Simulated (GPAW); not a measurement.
# TePb2S (P4/mmm) in GPAW: equation of state with LDA

Aim: the equation of state of TePb2S with LDA.

Program: GPAW 26.7.0. These are calculated values, not measurements. Logs are shortened: lines on timing, memory, paths and dates and some standing lists are left out, and cuts for length are marked. The log counts tension as positive stress, the text compression.

## (1) The crystal as given

The structure is tetragonal, space group P4/mmm (No. 123). The conventional cell has a = 4.474 Å, b = 4.474 Å, c = 6.351 Å, α = 90.00°, β = 90.00°, γ = 90.00°. Pb (site symmetry 4/mmm) has 4 S at 3.16 Å and 2 Te at 3.18 Å as nearest neighbours. Around Pb (site symmetry 4/mmm) lie 4 Te at 3.16 Å and 2 S at 3.18 Å. Around Te (site symmetry 4/mmm) lie 6 Pb at 3.16 to 3.18 Å. S (site symmetry 4/mmm) has 6 Pb at 3.16 to 3.18 Å as nearest neighbours.

The cell comes from a database or a generator and needn't be the stable form of this composition.

## (2) Equation of state, LDA

Contents of run.py:

```python
from ase import Atoms
from ase.eos import EquationOfState
from ase.io import Trajectory
from ase.units import GPa
from gpaw import GPAW, PW

atoms = Atoms(['Pb', 'Pb', 'Te', 'S'],
              cell=[[4.474494, 0.0, 0.0],
                    [0.0, 4.474494, 0.0],
                    [0.0, 0.0, 6.350853]],
              scaled_positions=[[0.5, 0.5, 0.5],
                                [0.0, 0.0, 0.0],
                                [0.5, 0.5, 0.0],
                                [0.0, 0.0, 0.5]],
              pbc=True)

traj = Trajectory('eos.traj', 'w')
volumes, energies = [], []
for x in [0.94, 0.96, 0.98, 1.0, 1.02, 1.04, 1.06]:
    a = atoms.copy()
    a.set_cell(atoms.cell * x**(1 / 3), scale_atoms=True)
    calc = GPAW(mode=PW(600),
                xc='LDA',
                kpts={'size': (5, 5, 4), 'gamma': True},
                occupations={'name': 'fermi-dirac', 'width': 0.05},
                nbands=33,
                convergence={'density': 1e-05, 'energy': 1e-05},
                maxiter=150,
                txt=f'eos-{x:.2f}.txt')
    a.calc = calc
    energies.append(a.get_potential_energy(force_consistent=True))
    volumes.append(a.get_volume())
    p = -a.get_stress()[:3].mean() / GPa
    calc.write(f'eos-{x:.2f}.gpw')
    traj.write(a)
    print(f'{x:.2f} {volumes[-1]:10.4f} A^3 {energies[-1]:14.6f} eV {p:9.3f} GPa', flush=True)

v0, e0, B = EquationOfState(volumes, energies, eos='birchmurnaghan').fit()
print(f'V0 = {v0:.4f} A^3, E0 = {e0:.6f} eV, B0 = {B / GPa:.2f} GPa')
```

Potentials or basis: the program's PAW data sets (release 1.2.1) made for this functional, pw.

On the command line:

```console
OMP_NUM_THREADS=1 python run.py
```

What it wrote:

```text
__  _  _
 | _ |_)|_||  |
 |__||  | ||/\| - 26.7.0

Input parameters:
  mode=PW(ecut=600.0),
  convergence={'density': 1e-05, 'energy': 1e-05},
  kpts=MonkhorstPack(size=(5, 5, 4), gamma=True),
  maxiter=150,
  nbands=33,
  occupations=Occupations(name='fermi-dirac', width=0.05),
  xc=XC(name='LDA')

Diagonalizing LCAO Hamiltonian
Converting LCAO to pw mode
    .----------.
   /|          |
  / |          |
 *  |          |
 |  |          |
 |  |   Pb     |
 |  |          |
 S  |          |
 |  .----------.
 | /    Te    /
 |/          /
 Pb---------*

Atoms  # Å, Bohr magnetons
|   | symbol |        x |        y |        z |    initial magnetic moments |
|---|--------|----------|----------|----------|-----------------------------|
| 0 |     Pb | 2.191576 | 2.191576 | 3.110604 | ( 0.0000,  0.0000,  0.0000) |
| 1 |     Pb | 0.000000 | 0.000000 | 0.000000 | ( 0.0000,  0.0000,  0.0000) |
| 2 |     Te | 2.191576 | 2.191576 | 0.000000 | ( 0.0000,  0.0000,  0.0000) |
| 3 |      S | 0.000000 | 0.000000 | 3.110604 | ( 0.0000,  0.0000,  0.0000) |

Unit cell  # Å
| periodic |        x |        y |        z |  lengths |    angles |
|----------|----------|----------|----------|----------|-----------|
|      yes | 4.383152 | 0.000000 | 0.000000 | 4.383152 | 90.000000 |
|      yes | 0.000000 | 4.383152 | 0.000000 | 4.383152 | 90.000000 |
|      yes | 0.000000 | 0.000000 | 6.221207 | 6.221207 | 90.000000 |

Number of symmetries: 16
Symmetry operations  # r_c * U_cc + t_c -> r_c
|    | kind |            matrix            |
|----|------|------------------------------|
|  0 |  E   |  1, 0, 0,  0, 1, 0,  0, 0, 1 |
|  1 |  σ   |  1, 0, 0,  0, 1, 0,  0, 0,-1 |
|  2 |  σ   |  1, 0, 0,  0,-1, 0,  0, 0, 1 |
|  3 |  C2  |  1, 0, 0,  0,-1, 0,  0, 0,-1 |
|  4 |  σ   |  0, 1, 0,  1, 0, 0,  0, 0, 1 |
|  5 |  C2  |  0, 1, 0,  1, 0, 0,  0, 0,-1 |
|  6 |  C4  |  0, 1, 0, -1, 0, 0,  0, 0, 1 |
|  7 |  S4  |  0, 1, 0, -1, 0, 0,  0, 0,-1 |
|  8 |  C4  |  0,-1, 0,  1, 0, 0,  0, 0, 1 |
|  9 |  S4  |  0,-1, 0,  1, 0, 0,  0, 0,-1 |
| 10 |  σ   |  0,-1, 0, -1, 0, 0,  0, 0, 1 |
| 11 |  C2  |  0,-1, 0, -1, 0, 0,  0, 0,-1 |
| 12 |  σ   | -1, 0, 0,  0, 1, 0,  0, 0, 1 |
| 13 |  C2  | -1, 0, 0,  0, 1, 0,  0, 0,-1 |
| 14 |  C2  | -1, 0, 0,  0,-1, 0,  0, 0, 1 |
| 15 |  i   | -1, 0, 0,  0,-1, 0,  0, 0,-1 |

BZ-sampling:
  Number of BZ points: 100
  Number of IBZ points: 18

  Monkhorst-Pack size: [5, 5, 4]
  Monkhorst-Pack shift: [0.0, 0.0, 0.125]

K-points  # in reciprocal-cell coordinates
|     |                                coordinates |     weight |
|-----|--------------------------------------------|------------|
|   0 | (  0.00000000,   0.00000000,   0.00000000) | 0.01000000 |
|   1 | (  0.00000000,   0.00000000,   0.25000000) | 0.02000000 |
|   2 | (  0.00000000,   0.00000000,   0.50000000) | 0.01000000 |
|   3 | (  0.20000000,   0.00000000,   0.00000000) | 0.04000000 |
|   4 | (  0.20000000,   0.00000000,   0.25000000) | 0.08000000 |
|   5 | (  0.20000000,   0.00000000,   0.50000000) | 0.04000000 |
|   6 | (  0.20000000,   0.20000000,   0.00000000) | 0.04000000 |
|   7 | (  0.20000000,   0.20000000,   0.25000000) | 0.08000000 |
|   8 | (  0.20000000,   0.20000000,   0.50000000) | 0.04000000 |
|   9 | (  0.40000000,   0.00000000,   0.00000000) | 0.04000000 |
| ... |                                            |            |
|  17 | (  0.40000000,   0.40000000,   0.50000000) | 0.04000000 |

Plane wave coefficients: 4017
Cutoff: 600.0 eV

Spin-components: 1 (collinear spins)
Bands:           33
Projectors:      22
Spin-degeneracy: 2
Datatype:        complex128

Parallelization:
  kpt:    1
  domain: 1
  band:   1

Density:
  Valence electrons: 40.0
  Components: 1
  Grid points: [25 25 36]
  Charge: 0.0  # |e|

Potential:
  Grid points: [25 25 36]

species:
  Pb:
    name:    Lead
    Z:       82.0
    valence: 14
    core:    68
    charge:  0.0  # [|e|]
    compensation charges:
      type: gauss
      rc: 0.38  # [Å]
      lmax: 2
    cutoffs:
      filter: 2.36  # [Å]
      core: 2.43  # [Å]
    projectors
    | kind |    occ | energy [eV] | rcut [Å] |
    |------|--------|-------------|----------|
    |   6s |  2.000 |     -12.249 |    1.259 |
    |   6p |  2.000 |      -3.713 |    1.275 |
    |   5d | 10.000 |     -21.326 |    1.217 |
    |    s |        |      14.962 |    1.259 |
    |    p |        |      23.498 |    1.275 |
    |    d |        |       5.885 |    1.217 |

    Using partial waves for Pb as LCAO basis

  Te:
    name:    Tellurium
    Z:       52.0
    valence: 6
    core:    46
    charge:  0.0  # [|e|]
    compensation charges:
      type: gauss
      rc: 0.36  # [Å]
      lmax: 2
    cutoffs:
      filter: 2.09  # [Å]
      core: 3.17  # [Å]
    projectors
    | kind |    occ | energy [eV] | rcut [Å] |
    |------|--------|-------------|----------|
    |   5s |  2.000 |     -15.337 |    1.180 |
    |   5p |  4.000 |      -6.113 |    1.196 |
    |    s |        |      11.875 |    1.180 |
    |    p |        |      21.098 |    1.196 |
    |    d |        |       0.000 |    1.238 |

    Using partial waves for Te as LCAO basis

  S:
    name:    Sulfur
    Z:       16.0
    valence: 6
    core:    10
    charge:  0.0  # [|e|]
    compensation charges:
      type: gauss
      rc: 0.24  # [Å]
      lmax: 2
    cutoffs:
      filter: 1.77  # [Å]
      core: 1.66  # [Å]
    projectors
    | kind |    occ | energy [eV] | rcut [Å] |
    |------|--------|-------------|----------|
    |   3s |  2.000 |     -17.278 |    0.974 |
    |   3p |  4.000 |      -7.106 |    0.979 |
    |    s |        |       9.933 |    0.974 |
    |    p |        |      20.105 |    0.979 |
    |    d |        |       0.000 |    0.900 |

    Using partial waves for S as LCAO basis

Reference energy: -1329403.947348  # eV

eigensolver:
  PPCG
  Converge bands: occupied
  niter=2

density mixing:
  MSR1-Mixer
  Pratt-step length: 0.05
  Maximum mixing coefficient: 0.75
  Old densities: 10
  SVD Regularization: 0.005
  Good broyden scale: 1.0
  Trust region scale: 1.0
  Backstep threshold: 4.0
  History deletion threshold: 6.0
  Fourier metric: weight=20.0, sigma=0.015

occupation numbers:
  Fermi-Dirac:
    width: 0.0500  # eV

poisson solver:
  ecut: 4800.0  # eV

xc functional:
  name: None

convergence criteria:
- Maximum integral of absolute [dens]ity change: 1e-05 electrons / valence electron
- Maximum [total energy] change in last 3 cyles: 1e-05 eV / valence electron
- Maximum integral of absolute [eigenst]ate change: 4e-08 eV^2 / valence electron
maximum number of iterations: 150

SCF iterations
|iter     | |      energy | eigst |  dens |
|---------|-|-------------|-------|-------|
|iter:   1| |  -19.566397 | -0.01 |       |
|iter:   2| |  -19.424480 | -1.80 | -1.26 |
|iter:   3| |  -18.984941 | -1.89 | -1.31 |
|iter:   4| |  -18.979094 | -3.69 | -1.83 |
|iter:   5| |  -18.977453 | -4.38 | -2.17 |
|iter:   6| |  -18.977201 | -4.68 | -2.79 |
|iter:   7| |  -18.977201c| -6.15 | -3.42 |
|iter:   8| |  -18.977201c| -7.28 | -4.14 |
|iter:   9| |  -18.977201c| -7.48c| -4.71 |
|iter:  10| |  -18.977201c| -7.89c| -5.46c|

Converged in 10 steps
Energy contributions relative to reference atoms: (reference = -1329403.947348)

Energy contributions:
  Kinetic:          31.493197
  Coulomb:         -32.743572
  Zero:              0.141419
  External:          0.000000
  Xc:              -17.868060
  Entropy:          -0.000371
  Spinorbit:         0.000000
  ----------------------------
  Free energy:     -18.977387
  Extrapolated:    -18.977201

dipole moment: (-32.660901, -32.660901, -53.109060)  # |e|*Ang

Fermi level: 5.680
Eigenvalues  # (at kpt = [0.000, 0.000, 0.000])
| band index |      eig [eV] | occ [0-2] |
|------------|---------------|-----------|
|          0 |       -11.221 |     2.000 |
|        ... |               |           |
|         12 |        -1.799 |     2.000 |
|         13 |        -0.113 |     2.000 |
|         14 |         0.742 |     2.000 |
|         15 |         2.513 |     2.000 |
|         16 |         2.513 |     2.000 |
|         17 |         3.885 |     2.000 |
[... 8 lines left out ...]
|         26 |        11.850 |     0.000 |
|         27 |        11.850 |     0.000 |
|        ... |               |           |
|         32 |        14.250 |     0.000 |

Gap: 0.579 eV
Transition (v -> c):
  (s=0, k=10, n=19, [0.40, 0.00, 0.25]) -> (s=0, k=11, n=20, [0.40, 0.00, 0.50])
Direct/indirect transitions are different
Direct gap: 0.588 eV
Transition at: (s=0, k=11, n=19, [0.40, 0.00, 0.50])

Stress tensor  # eV/Ang^3
|        x |        y |        z |
|----------|----------|----------|
| 0.010756 | 0.000000 | 0.000000 |
| 0.000000 | 0.010756 | 0.000000 |
| 0.000000 | 0.000000 | 0.010563 |

# Writing to eos-0.94.gpw (mode='')
```

Wall time 4.6 min (1 thread of Arm Neoverse V2, shared host); peak memory 0.39 GiB.

Results:

| Quantity | Value |
| --- | --- |
| Equilibrium volume | 28.90 Å³/atom (rough: see the caveat) |
| Bulk modulus at fixed shape and positions | 55 GPa (rough) |

Energy against volume, from the lowest point:
```
volume (Å³/atom)  energy (meV/atom)
          29.880               0.00
          30.516               8.62
          31.152              20.75
          31.788              36.02
          32.424              54.05
          33.059              74.54
          33.695              97.20
```

Caveat: the minimum lies near or beyond the end of the volumes run; the cell was scaled at fixed shape and fractional positions, which overstates the stiffness of a crystal with free parameters, most of all of layers and chains.

## (3) For comparison

An earlier run on the cell as given: functional PBEsol; potentials or basis PAW data sets generated in the run's folder for this functional; cutoff 600 eV; basis pw; k mesh 6 × 6 × 4; occupations fermi-dirac, width 0.05 eV; no spin polarisation.

* Pressure: -2.9 GPa
* Band gap on the k mesh: 0.04 eV, direct
